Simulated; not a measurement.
# SrTl3Ag: one candidate of a structure search, part 3 of 3

The task: take a trial cell of SrTl3Ag to zero force and stress.

DFT PBE, scalar-relativistic, plane waves, PAW.

## 4. Relaxation on the finer mesh

The end of the coarse run is made exact in the group found at a tolerance of 0.06 Å and reduced to its primitive cell.

Input file input.yaml:

```yaml
crystal:
  lattice:
    - [5.556490454, 0.0, 0.0]
    - [0.0, 5.556490454, 0.0]
    - [0.0, 0.0, 5.556490454]
  atoms:
    - { symbol: Sr, position: [0.0, 0.0, 0.0] }
    - { symbol: Tl, position: [0.0, 0.5, 0.5] }
    - { symbol: Tl, position: [0.5, 0.0, 0.5] }
    - { symbol: Tl, position: [0.5, 0.5, 0.0] }
    - { symbol: Ag, position: [0.5, 0.5, 0.5] }
basis:
  ecutwfc: 420
kpoints:
  mp_grid: { grid: [8, 8, 8] }
hamiltonian:
  xc: pbe
scf:
  occupations: { method: gaussian, width: 0.1 }
output:
  forces: true
  stress: true
  eigenvalues: true
relax:
  adjacent_minimum: "off"
  f_tol: 0.01
  max_steps: 80
  cell: { stress_tol: 0.05 }
```

Run with:

```console
$ dft run input.yaml --threads 1 --pin off --max-ram 2048MiB --backend cpu --events-out ev --progress --plain --runs-dir out
```

What it wrote, shortened:

```text
Warning: RAYON_NUM_THREADS=1 ignored (pool sized by the plan → 1); use --threads N
[...]
Pseudopotentials: kind: paw
Pseudopotential: Sr, paw, valence charge 10, recommended cutoff 420 eV (normal), Sr.paw
Pseudopotential: Tl, paw, valence charge 13, recommended cutoff 420 eV (normal), Tl.paw
Pseudopotential: Ag, paw, valence charge 19, recommended cutoff 420 eV (normal), Ag.paw
Functional definition: PBE
[...]
Crystal: 5 atoms, lattice volume = 171.554 Å³
[...]
  cell:  # Å, volume = 172.6764 Å³
    - [5.568578789838681, 2.245664407810898e-34, -1.7654357823549663e-34]
    - [1.9246760837463584e-34, 5.568578789838681, 0.0]
    - [-2.0864241064195054e-34, 0.0, 5.568578789838681]
  atoms:
    - { symbol: Sr, position: [-1.660835089019883e-36, 9.026277656785879e-39, 4.693664381612725e-37] }
    - { symbol: Tl, position: [8.665226548066089e-37, 0.5, 0.5] }
    - { symbol: Tl, position: [0.5, -6.228131584127952e-37, 0.5] }
    - { symbol: Tl, position: [0.5, 0.5, 1.8052555353503652e-38] }
    - { symbol: Ag, position: [0.5, 0.5, 0.5] }
```

It took 50 s on 1 thread of Arm Neoverse V2, shared host; peak memory 0.51 GiB.

The steps of the relaxation:

```csv
step,energy from step 1 (eV/cell),largest force component (eV/Å),pressure (GPa),volume (Å³)
1,0.0000,0.0000,0.18,171.55
2,-0.0004,0.0000,0.06,172.33
3,-0.0004,0.0000,0.00,172.68
4,-0.0006,0.0000,0.00,172.68
```

Step 1 is the start. Step 4 repeats the geometry before it on a plane-wave basis chosen anew for that cell, so its energy need not be comparable with the rows above.

|  | before | after | change |
| --- | --- | --- | --- |
| a (Å) | 5.556 | 5.569 | +0.2 % |
| b (Å) | 5.556 | 5.569 | +0.2 % |
| c (Å) | 5.556 | 5.569 | +0.2 % |
| volume (Å³/atom) | 34.31 | 34.54 | +0.7 % |
| shortest distance (Å) | 2.778 | 2.784 | +0.2 % |
| space group (0.01 Å) | Pm-3m | Pm-3m | same |

Forces and stress were held to the start's 48 operations: a distortion of lower symmetry was not tested.

## 5. Variant: mp_grid.grid [4, 4, 4]

Input file input.yaml:

```yaml
crystal:
  lattice:
    - [5.5685787898, 0.0, 0.0]
    - [0.0, 5.5685787898, 0.0]
    - [0.0, 0.0, 5.5685787898]
  atoms:
    - { symbol: Sr, position: [0.0, 0.0, 0.0] }
    - { symbol: Tl, position: [0.0, 0.5, 0.5] }
    - { symbol: Tl, position: [0.5, 0.0, 0.5] }
    - { symbol: Tl, position: [0.5, 0.5, 0.0] }
    - { symbol: Ag, position: [0.5, 0.5, 0.5] }
basis:
  ecutwfc: 420
kpoints:
  mp_grid: { grid: [4, 4, 4] }
hamiltonian:
  xc: pbe
scf:
  occupations: { method: gaussian, width: 0.1 }
output:
  forces: true
  eigenvalues: true
  stress: true
```

Run with:

```console
$ dft run input.yaml --threads 1 --pin off --max-ram 2048MiB --backend cpu --events-out ev --progress --plain --runs-dir out
```

What it wrote, shortened:

```text
Warning: RAYON_NUM_THREADS=1 ignored (pool sized by the plan → 1); use --threads N
[...]
[... 5 set-up lines as earlier in the session ...]
[...]
Crystal: 5 atoms, lattice volume = 172.676 Å³
[...]
  atom   2  Tl     0.00000000     0.00000000     0.00000000
  atom   3  Tl     0.00000000    -0.00000000     0.00000000
  atom   4  Tl     0.00000000    -0.00000000     0.00000000
  atom   5  Ag     0.00000000     0.00000000     0.00000000
[...]
--- Stress (GPa, compression-positive) ---
        0.034582      -0.000000       0.000000
        0.000000       0.034582       0.000000
        0.000000       0.000000       0.034582
  P = ⅓ Tr σ = 0.0346 GPa (0.346 kbar)
--- Band table (eV; the first three rows and the last of 10) ---
[...]
```

Run time: 3.8 s. Hardware: 1 thread of Arm Neoverse V2, shared host; peak memory 0.4 GiB.

```
    run     ending   energy change  pressure (GPa)  gap (eV)  force (eV/Å)  cycles   time
 step 4  converged               0             0.0      0.00          0.00       -   50 s
variant  converged  -13.3 meV/atom             0.0      0.00          0.00       8  3.8 s
```

Changing the k-point mesh moves the energy by -13.3 meV/atom. Sampling errors of the energy have no fixed sign. The variant is not converged in its settings.

## 6. What came out

What follows sums up all 3 parts. Changes of volume or cell count from the first structure of part 1.

| quantity | value |
| --- | --- |
| symmetry at the end (tolerance 0.05 Å) | space group Pm-3m (No. 221) |
| conventional cell | a = 5.569 Å, b = 5.569 Å, c = 5.569 Å, α = 90.00°, β = 90.00°, γ = 90.00° |
| volume | 34.54 Å³/atom |
| energy over the elements | +0.03 eV/atom |
| gap on the mesh | none (metal) |

**Reading.** The space group Pm-3m (No. 221) is kept, and the volume per atom grows by 37.0 % from the first guess. The formation energy of this structure is too near zero to say whether it is bound against the elements. No finished test with a distortion of lower symmetry is shown, so the end may be a saddle point. Spin-orbit coupling is left out for Tl.
